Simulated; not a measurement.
# Ti (Titanium) (100): surface energy and levels, part 3 of 3

This session takes Ti (Titanium) and sets out to cut the (100) surface, relax it and get its surface energy and levels.

DFT r2SCAN, scalar-relativistic, plane waves, PAW.

## 5. Relaxing the (100) slab

Contents of input.yaml:

```yaml
crystal:
  lattice:
    - [2.9351862673, 0.0, 0.0]
    - [0.0, 4.6380487275, 0.0]
    - [0.0, 0.0, 28.5570446525]
  atoms:
    - { symbol: Ti, position: [0.0, 0.75, 0.2626322188] }
    - { symbol: Ti, position: [0.5, 0.25, 0.2923031915] }
    - { symbol: Ti, position: [0.5, 0.75, 0.3516451368] }
    - { symbol: Ti, position: [0.0, 0.25, 0.3813161094] }
    - { symbol: Ti, position: [0.0, 0.75, 0.4406580547] }
    - { symbol: Ti, position: [0.5, 0.25, 0.4703290274] }
    - { symbol: Ti, position: [0.5, 0.75, 0.5296709726] }
    - { symbol: Ti, position: [0.0, 0.25, 0.5593419453] }
    - { symbol: Ti, position: [0.0, 0.75, 0.6186838906] }
    - { symbol: Ti, position: [0.5, 0.25, 0.6483548632] }
    - { symbol: Ti, position: [0.5, 0.75, 0.7076968085] }
    - { symbol: Ti, position: [0.0, 0.25, 0.7373677812] }
basis:
  ecutwfc: 500
kpoints:
  mp_grid: { grid: [12, 8, 1] }
hamiltonian:
  xc: r2scan
scf:
  occupations: { method: gaussian, width: 0.1 }
output:
  forces: true
  eigenvalues: true
  write_density: true
  write_potential: true
  elf: true
  volumetric_format: npy
relax:
  adjacent_minimum: "off"
  f_tol: 0.02
  max_steps: 60
efield:
  axis: 3
  dipole_correction: true
```

Command:

```sh
$ dft run input.yaml --threads 2 --pin off --max-ram 5120MiB --backend cpu --events-out ev --progress --plain --runs-dir out
```

Log:

```text
Warning: RAYON_NUM_THREADS=2 ignored (pool sized by the plan → 2); use --threads N
Engine: dft, x86_64-unknown-linux-gnu
Pseudopotentials: kind: paw
Pseudopotential: Ti, paw, valence charge 12, recommended cutoff 500 eV (meta_gga), Ti.paw
Functional definition: r2SCAN
  parameter k0 = 0.174
  parameter k1 = 0.065
  parameter a1 = 4.9479
  exchange = r2scan_x(k0 = k0, k1 = k1, a1 = a1)
  correlation = r2scan_c
Crystal: 12 atoms, lattice volume = 388.762 Å³
Basis set: ecut = 500 eV, 9859 PW (Γ), exchange–correlation on 96×144×864 points (64 copies of the dense FFT grid, shifted against one another)
Bands: 87, of which v1, the nominal top of the filled ones, is band 72 counted from 1 (71 counted from 0)
Symmetry: 4 space group operations
k-points: 35 of 96
Non-local potential: Ti, projectors of the file, l = 0: 3, l = 1: 2, l = 2: 3, l = 3: 1
PAW form: soft (Blöchl's): semilocal exchange-correlation on the pseudo side does not see the compensation charge
PAW frozen core: Ti, regenerated for the run's functional (the file was generated under x = pbe(κ = 0.804, μ = 0.2195149727645171), c = pbe(β = 0.06672455060314922))
PAW one-centre angular grid: Ti, 590 points (default); XC on 160 Gauss nodes
Initial density: superposition of atomic densities (neutral atoms: chi_scale 0, normalization atom), corrected by the library's trained network
Initial wavefunctions: pseudopotential atomic-orbital guess
Functional: x = r2scan, c = r2scan; τ floored in thin density (d = 2e-4 eV/Å³)
SCF iter   1: F=—  HF=-30048.395189 eV  |F-HF|=—  |Δ(HF+E_count)|=         —  Δρ=1.29e-2  dr2=9.04e-1  dr2_τ=9.66e-2  ethr=1.77e-3  p=0.000 e·Å  D=2.23e-13 V/Å  ΔV_dip=-0.00 eV  dr2_dipole=6.99e-7  V_vac-E_F(+/−)=3.58/3.57 eV  ⟨swp⟩=9.7  Hψ=14299  notcnv=0
efield: sawtooth ramp at fractional position 0.9500 (placed from the atoms, in the widest stretch of the axis that holds none; the zero of the levels goes with the place), width 0.1000; the density the first Hamiltonian is built on has a dipole p = 0.000 e·Å; the dipole correction subtracts the counter field D = 2.23e-13 V/Å, which shifts the + side's vacuum level by -0.00 eV against the − side's; the planar-averaged density in the ramp window peaks in size at 7.9e-5 e/Å³
preconditioner: auto → LDOS  [metal: Δε(μ)=0.005 eV  Ē_g=2.477 eV  σ=0.100 eV  W_gap=0.03  n_scr=68 (ndim 8)  ℏωp=13.0 eV  f_vac=0.408  D(μ)=16.35/eV (n_scr^D=142)  β→1.0]
SCF iter   2: F=—  HF=-30048.667628 eV  |F-HF|=—  |Δ(HF+E_count)|=   2.72e-1  Δρ=9.28e-3  dr2=2.54e-1  dr2_τ=2.54e-2  ethr=6.28e-4  p=-0.000 e·Å  D=-8.44e-6 V/Å  ΔV_dip=0.00 eV  dr2_dipole=5.37e-8  V_vac-E_F(+/−)=3.75/3.75 eV  ⟨swp⟩=3.2  Hψ=7024  notcnv=0  defer=101
SCF iter   3: F=—  HF=-30048.630517 eV  |F-HF|=—  |Δ(HF+E_count)|=   3.71e-2  Δρ=2.02e-3  dr2=4.15e-2  dr2_τ=6.27e-4  ethr=1.76e-4  p=-0.000 e·Å  D=-9.42e-6 V/Å  ΔV_dip=0.00 eV  dr2_dipole=2.58e-8  V_vac-E_F(+/−)=3.72/3.72 eV  ⟨swp⟩=2.8  Hψ=5935  notcnv=0  defer=101
SCF iter   4: F=—  HF=-30048.632313 eV  |F-HF|=—  |Δ(HF+E_count)|=   1.80e-3  Δρ=6.73e-4  dr2=2.36e-3  dr2_τ=2.49e-4  ethr=2.88e-5  p=-0.000 e·Å  D=-3.83e-6 V/Å  ΔV_dip=0.00 eV  dr2_dipole=2.73e-9  V_vac-E_F(+/−)=3.77/3.77 eV  ⟨swp⟩=2.1  Hψ=3938  notcnv=0  defer=101
SCF iter   5: F=—  HF=-30048.632612 eV  |F-HF|=—  |Δ(HF+E_count)|=   2.99e-4  Δρ=2.66e-4  dr2=6.01e-4  dr2_τ=1.89e-5  ethr=1.64e-6  p=-0.000 e·Å  D=-2.90e-6 V/Å  ΔV_dip=0.00 eV  dr2_dipole=6.02e-9  V_vac-E_F(+/−)=3.78/3.78 eV  ⟨swp⟩=2.5  Hψ=4083  notcnv=0  defer=101
SCF iter   6: F=—  HF=-30048.632765 eV  |F-HF|=—  |Δ(HF+E_count)|=   1.53e-4  Δρ=1.36e-4  dr2=2.14e-4  dr2_τ=1.57e-6  ethr=4.17e-7  p=-0.000 e·Å  D=-2.02e-6 V/Å  ΔV_dip=0.00 eV  dr2_dipole=1.69e-9  V_vac-E_F(+/−)=3.78/3.78 eV  ⟨swp⟩=2.0  Hψ=3596  notcnv=0  defer=101
SCF iter   7: F=—  HF=-30048.632841 eV  |F-HF|=—  |Δ(HF+E_count)|=   7.57e-5  Δρ=1.15e-4  dr2=1.17e-4  dr2_τ=3.78e-6  ethr=1.49e-7  p=-0.000 e·Å  D=-8.28e-7 V/Å  ΔV_dip=0.00 eV  dr2_dipole=2.06e-11  V_vac-E_F(+/−)=3.79/3.79 eV  ⟨swp⟩=2.0  Hψ=3755  notcnv=0  defer=101
SCF iter   8: F=—  HF=-30048.632852 eV  |F-HF|=—  |Δ(HF+E_count)|=   1.06e-5  Δρ=5.31e-5  dr2=3.41e-5  dr2_τ=7.53e-7  ethr=8.09e-8  p=-0.000 e·Å  D=-1.75e-7 V/Å  ΔV_dip=0.00 eV  dr2_dipole=3.71e-12  V_vac-E_F(+/−)=3.79/3.79 eV  ⟨swp⟩=2.0  Hψ=3661  notcnv=0  defer=101
SCF iter   9: F=-30048.632852 eV  HF=-30048.632854 eV  |F-HF|=2.38e-6  |Δ(HF+E_count)|=   2.68e-6  Δρ=2.27e-5  dr2=5.45e-6  dr2_τ=6.61e-8  ethr=6.94e-9  p=0.000 e·Å  D=2.24e-8 V/Å  ΔV_dip=-0.00 eV  dr2_dipole=1.29e-11  V_vac-E_F(+/−)=3.79/3.79 eV  ⟨swp⟩=23.4  Hψ=29556  notcnv=0
SCF 1 converged in 9 iterations: F = -30048.632852 eV  dr2 = 5.45e-6
relax step   1: F+E_penalty+E_count = -30048.63285186 eV  Δ(F+E_penalty+E_count) = +0.000e0 eV  max|allowed force component| = 2.701e-1 eV/Å  Δτ_max = 0.0000 Å  (9 SCF iters, dr2 threshold 1.00e-5 eV, accepted)
[... 14 lines left out ...]
relax step   2: F+E_penalty+E_count = -30048.63009011 eV  Δ(F+E_penalty+E_count) = +2.762e-3 eV  max|allowed force component| = 2.822e-1 eV/Å  Δτ_max = 0.1957 Å  (9 SCF iters, dr2 threshold 4.56e-6 eV, rejected (line search))
[... 16 lines left out ...]
relax step   3: F+E_penalty+E_count = -30048.66945318 eV  Δ(F+E_penalty+E_count) = -3.660e-2 eV  max|allowed force component| = 5.217e-2 eV/Å  Δτ_max = 0.0944 Å  (12 SCF iters, accepted)
[... 11 lines left out ...]
relax step   4: F+E_penalty+E_count = -30048.67044702 eV  Δ(F+E_penalty+E_count) = -9.938e-4 eV  max|allowed force component| = 7.928e-3 eV/Å  Δτ_max = 0.0096 Å  (8 SCF iters, accepted)
iter 1 solved again at ethr=4.31e-11 eV; its pass at ethr=3.10e-3 eV (dr2=6.20e-8 eV) is discarded
SCF iter   1: F=—  HF=-30048.670447 eV  |F-HF|=—  |Δ(HF+E_count)|=         —  Δρ=2.80e-6  dr2=6.14e-8  dr2_τ=7.38e-10  ethr=4.31e-11  p=-0.000 e·Å  D=-6.67e-9 V/Å  ΔV_dip=0.00 eV  dr2_dipole=1.63e-13  V_vac-E_F(+/−)=3.87/3.87 eV  ⟨swp⟩=1.0  Hψ=9143  notcnv=0
efield: sawtooth ramp at fractional position 0.9500 (kept from the solve that this one continues, or follows in the run), width 0.1000; the density the first Hamiltonian is built on has a dipole p = -0.000 e·Å; the dipole correction subtracts the counter field D = -6.67e-9 V/Å, which shifts the + side's vacuum level by +0.00 eV against the − side's; the planar-averaged density in the ramp window peaks in size at 6.8e-6 e/Å³
preconditioner: auto → LDOS  [metal: Δε(μ)=0.005 eV  Ē_g=2.439 eV  σ=0.100 eV  W_gap=0.03  n_scr=68 (ndim 8)  ℏωp=13.0 eV  f_vac=0.417  D(μ)=16.48/eV (n_scr^D=150)  β→1.0]
SCF iter   2: F=-30048.670447 eV  HF=-30048.670447 eV  |F-HF|=3.90e-9  |Δ(HF+E_count)|=   3.77e-8  Δρ=1.70e-6  dr2=2.69e-8  dr2_τ=1.54e-10  ethr=4.26e-11  p=-0.000 e·Å  D=-6.76e-9 V/Å  ΔV_dip=0.00 eV  dr2_dipole=5.55e-14  V_vac-E_F(+/−)=3.87/3.87 eV  ⟨swp⟩=10.7  Hψ=18336  notcnv=0
SCF 5 converged in 2 iterations: F = -30048.670447 eV  dr2 = 2.69e-8
WARN: The output density's exchange-correlation potential varies sharply where the density is thin. Do not read a vacuum level from v_tot or v_xc, or from such a field of the output density. On a cell that repeats whose density bears no net charge and no dipole along the vacuum's axis use v_es (v_loc + v_h of the components); under efield.dipole_correction with no amplitude use v_es + v_field, which holds any external_charges[].barrier, or the levels of the report's work_function block, which leave it out; under a non-zero efield.amplitude the vacuum is tilted and has no level; on a cell that repeats and bears such a dipole with no correction it is tilted too, and efield.dipole_correction with no amplitude gives each side of its ramp a level where efield: is served; in a cell that repeats whose density bears a net charge (total_charge, or a fill off its count) it is curved and has none; of a slab under crystal.periodic whose density bears no net charge use v_es, which has a level on each side, short of where the two are joined; of another it falls or rises all the way out and has none; of a slab beside external_charges read slab_vacuum_level instead, which it has where they leave it neutral. The grid or the basis barely resolves most such structure, and the values can differ between equally converged runs; as a rule a tighter scf.convergence.dr2_threshold does not remove it. Where the density itself ripples (under the LDA too) a higher basis.ecutwfc lessens it. The files hold the spikes' plane waves up to the density's cutoff. Files: v_tot_of_output_density and the like, and their columns of v_z.tsv (output.write_potential); v_xc_of_output_density and the like, and their columns of v_comp_z.tsv (output.write_potential_components). Measured: with its Gaussian average of σ = 0.25 Å subtracted twice, the exchange-correlation potential is over 0.1 eV at 3972 of the grid points where the equally averaged density (valence and model cores) is under 1e-3 e/Å³, and 1.59 eV at the most among them, at an averaged density of 9.4e-8 e/Å³. The input density's (outcome.potential() and, of a run that writes arrays, v_tot and v_xc) is over 0.1 eV, so measured, at 544 points of its own thin density, 0.310 eV at the most. See output.write_potential in the manual, Limitations
SCF converged after 2 iterations
Free energy (F): -30048.670447 eV
Harris-Foulkes:  -30048.670447 eV  (|F-HF|=3.90e-9)
Internal energy: -30048.588040 eV  (E = F + TS)
E sigma→0 (E₀):  -30048.629243 eV
Entropy (-TS):   -0.082407 eV (-6.867 meV/atom)
Fermi energy:    5.490085 eV
Dipole field:    D = -0.000000 V/Å  (p = -0.000001 e·Å, saw-weighted, corrected)
Work function:   Φ+ = 3.8696 eV   Φ− = 3.8696 eV
Levels:          The Fermi level and band energies are counted from a zero that moves with the ramp; work functions are not
--- Per-component energies (eV) ---
  E_band       = -3189.364926
  E_kinetic    = 3265.500985
  E_local      = -156855.108884  (includes V_loc(G=0)·N_el)
  E_nonlocal   = 91.383724
  E_hartree    = 76974.658062
  E_xc         = -1109.845563
  E_vxc        = -1587.337138  (∫ρ·V_xc dr)
  E_paw        = -12681.776645  (= ΣΔE_a)
  E_vpaw       = -2163.187006  (= ΣTr[D̂ρ^β])
  E_aug_tail   = 0.001075  (compensation charges beyond the density's cutoff)
  E_vtau       = 110.030379  (kinetic-family band-sum trace: ∫τ·v_τ [+ j·A + Jᵃ·Aᵃ] dr)
  E_efield     = 0.000000  (sawtooth field / dipole correction)
  E_vefield    = 0.000000  (∫n·V_field dr)
  E_ewald      = 60269.640692
  E_core_change = -3.041486  (= ΣΔE_core)
  E_smearing   = -0.082407  (= −TS)
  E_closure    = -0.000000  (closes the sum)
  Σ components = -30048.670447   (vs F -30048.670447, Δ=0.00e0)
--- Forces (eV/Å), atoms counted from 1 ---
  atom   1  Ti     0.00000000     0.00000000    -0.00792087
  atom   2  Ti     0.00000000     0.00000000     0.00265599
  atom   3  Ti     0.00000000     0.00000000     0.00582394
  atom   4  Ti     0.00000000     0.00000000    -0.00399035
  atom   5  Ti     0.00000000     0.00000000    -0.00088020
  atom   6  Ti     0.00000000     0.00000000    -0.00034222
  atom   7  Ti     0.00000000     0.00000000     0.00034216
  atom   8  Ti     0.00000000     0.00000000     0.00087975
  atom   9  Ti     0.00000000     0.00000000     0.00399052
  atom  10  Ti     0.00000000     0.00000000    -0.00582383
  atom  11  Ti     0.00000000     0.00000000    -0.00265613
  atom  12  Ti     0.00000000     0.00000000     0.00792136
  max |Σ_I F_I| component: 1.14e-7 eV/Å
--- Band table (eV; the first three rows and the last of 35) ---
  k-point 0: bands = ["-53.9284", "-53.9284", "-53.7561", "-53.7360", "-53.6924", "-53.6545", "-53.6121", "-53.6076", "-53.6011", "-53.5992", "-53.5827", "-53.5797", "-29.3481", "-29.3476", "-29.3212", "-29.3071", "-29.2516", "-29.1884", "-29.1089", "-29.1023", "-29.0245", "-29.0227", "-28.9691", "-28.9020", "-28.8681", "-28.8679", "-28.8507", "-28.7789", "-28.7561", "-28.7528", "-28.7496", "-28.7385", "-28.7281", "-28.7045", "-28.6694", "-28.6655", "-28.6614", "-28.6343", "-28.6302", "-28.6272", "-28.6053", "-28.5996", "-28.5772", "-28.5753", "-28.5661", "-28.5634", "-28.5485", "-28.5367", "-1.0024", "-0.5358", "0.2145", "1.1110", "1.9897", "2.6614", "2.7483", "3.0831", "3.2572", "3.4926", "3.5316", "3.6295", "3.7086", "3.8679", "4.3098", "4.7153", "4.8237", "4.8844", "4.9168", "5.1556", "5.5114", "5.6347", "5.7089", "5.9870", "6.1089", "6.1948", "6.1978", "6.2570", "6.2877", "6.4049", "6.4184", "6.4202", "6.5042", "6.5126", "6.5902", "6.6284", "6.6487", "6.7029", "6.7399"]
[... 3 lines left out ...]
--- Relaxed structure (4 steps of the walk, 3 accepted, 0 SCFs on fresh bases) ---
  F+E_penalty+E_count = -30048.67044702 eV   max|allowed force component| = 7.928e-3 eV/Å
  atoms:
    - { symbol: Ti, position: [0.0, 0.7500000000000001, 0.2658535446845329] }
    - { symbol: Ti, position: [0.5, 0.25, 0.29463109568263735] }
    - { symbol: Ti, position: [0.5, 0.7500000000000001, 0.3514662627646175] }
    - { symbol: Ti, position: [0.0, 0.25, 0.38145701114955544] }
    - { symbol: Ti, position: [0.0, 0.7500000000000001, 0.4403786496855681] }
    - { symbol: Ti, position: [0.5, 0.25, 0.4702179396781749] }
    - { symbol: Ti, position: [0.5, 0.7500000000000001, 0.5297820621087774] }
    - { symbol: Ti, position: [0.0, 0.25, 0.5596213529167924] }
    - { symbol: Ti, position: [0.0, 0.7500000000000001, 0.618542989794925] }
    - { symbol: Ti, position: [0.5, 0.25, 0.6485337363470116] }
    - { symbol: Ti, position: [0.5, 0.7500000000000001, 0.7053689042427806] }
    - { symbol: Ti, position: [0.0, 0.25, 0.7341464509446269] }
```

Wall time 5.1 min (2 threads of AMD EPYC 9R45 (Zen 5), shared host); peak memory 2.4 GiB.

The steps of the relaxation:

| step | energy from step 1 (eV/cell) | largest force component (eV/Å) |
| --- | --- | --- |
| 1 | 0.0000 | 0.2701 |
| 2 | 0.0028 | 0.2822 |
| 3 | -0.0366 | 0.0522 |
| 4 | -0.0376 | 0.0079 |

Step 1 is the start. Step 2 was tried and not accepted.

Read from this run: work function 3.87 eV.

Plane-averaged electrostatic potential energy of an electron across the slab, counted from the Fermi level:

z (Å), V (eV) and a bar:
```
     1.85       3.87 ##############################
     2.38       3.87 ##############################
     2.91       3.87 ##############################
     3.44       3.87 ##############################
     3.97       3.86 ##############################
     4.50       3.84 ##############################
     5.02       3.76 ##############################
     5.29       3.67 ##############################
     5.82       3.26 #############################
     6.35       2.04 ##########################
     6.87      -1.78 ###################
     7.40      -7.25 ########
     7.93     -11.11 
     8.46      -8.41 #####
     8.99      -4.29 ##############
     9.52      -4.67 #############
    10.05      -8.63 #####
    10.58     -10.66 #
    11.11      -6.87 ########
    11.37      -4.84 #############
    11.90      -3.40 ###############
    12.43      -7.34 ########
    12.96     -10.84 #
    13.49      -8.06 ######
    14.01      -3.94 ##############
    14.54      -3.94 ##############
    15.07      -8.06 ######
    15.60     -10.84 #
    16.13      -7.34 ########
    16.66      -3.40 ###############
    17.19      -4.84 #############
    17.45      -6.87 ########
    17.98     -10.66 #
    18.51      -8.63 #####
    19.04      -4.67 #############
    19.57      -4.29 ##############
    20.10      -8.41 #####
    20.62     -11.11 
    21.15      -7.25 ########
    21.68      -1.78 ###################
    22.21       2.04 ##########################
    22.74       3.26 #############################
    23.27       3.67 ##############################
    23.53       3.76 ##############################
    24.06       3.84 ##############################
    24.59       3.86 ##############################
    25.12       3.87 ##############################
    25.65       3.87 ##############################
    26.18       3.87 ##############################
    26.71       3.87 ##############################
```

Density in a lattice plane of the grid's cell (edges 2.94 and 28.56 Å, at 0.250 of the third edge), which holds Ti.

Ten even steps from '0' (0.00 e/Å³) to '9' (10.05 e/Å³):
```
000000
000000
000000
000000
620002
000000
005950
000000
840004
000000
001310
410001
000000
005950
000000
000000
000000
000000
000000
000000
```
Columns run along the first of these edges and rows up along the second, over one cell in 6 and 20 even steps from the bottom left corner. Atoms in the plane (fractional): Ti at (0.50, 0.29), Ti at (0.00, 0.38), Ti at (0.50, 0.47), Ti at (0.00, 0.56), Ti at (0.50, 0.65), Ti at (0.00, 0.73).

ELF in the same plane.

Ten even steps from '0' (0.00) to '9' (0.75):
```
000000
000000
000000
002320
781218
115851
328082
332223
382528
312421
936863
871317
315951
428182
961016
432123
000000
000000
000000
000000
```
Columns run along the first of these edges and rows up along the second, over one cell in 6 and 20 even steps from the bottom left corner. Atoms in the plane (fractional): Ti at (0.50, 0.29), Ti at (0.00, 0.38), Ti at (0.50, 0.47), Ti at (0.00, 0.56), Ti at (0.50, 0.65), Ti at (0.00, 0.73).

Both are smooth fields of the valence electrons: close to the nuclei they are not physical.

Outside the cores ELF peaks at 0.79 between the atoms, 2.0 Å from Ti.

## 6. What the (100) slab gives

γ = (E_slab − N E_bulk) / (2A); here N = 12 and A = 13.61 Å².

|  | as cut | relaxed |
| --- | --- | --- |
| surface energy, mean of both faces | 2.27 J/m² | 2.24 J/m² |
| work function | 3.79 eV | 3.87 eV |
| dipole along +c (e·Å/cell) | 0.000 | 0.000 |

How the layers moved (bottom to top):

| plane | atoms | spacing to the next, as cut (Å) | relaxed (Å) | change (%) | rumpling (Å) |
| --- | --- | --- | --- | --- | --- |
| 1 | Ti | 0.847 | 0.822 | -3.0 | 0.000 |
| 2 | Ti | 1.695 | 1.623 | -4.2 | 0.000 |
| 3 | Ti | 0.847 | 0.856 | +1.1 | 0.000 |
| 4 | Ti | 1.695 | 1.683 | -0.7 | 0.000 |
| 5 | Ti | 0.847 | 0.852 | +0.6 | 0.000 |
| 6 | Ti | 1.695 | 1.701 | +0.4 | 0.000 |
| 7 | Ti | 0.847 | 0.852 | +0.6 | 0.000 |
| 8 | Ti | 1.695 | 1.683 | -0.7 | 0.000 |
| 9 | Ti | 0.847 | 0.856 | +1.1 | 0.000 |
| 10 | Ti | 1.695 | 1.623 | -4.2 | 0.000 |
| 11 | Ti | 0.847 | 0.822 | -3.0 | 0.000 |
| 12 | Ti |  |  |  | 0.000 |

## 7. Summary of results

This closing draws on all 3 parts.

```
                                 quantity      value
surface energy, (100), cut with Ti on top  2.24 J/m²
 work function, (100), cut with Ti on top    3.87 eV
```

In words: The outermost spacing of (100) contracts by 3.0 %, and relaxation gains 0.022 J/m² a face. Another spacing, gap 2 from the bottom, changes more, by -4.2 %.
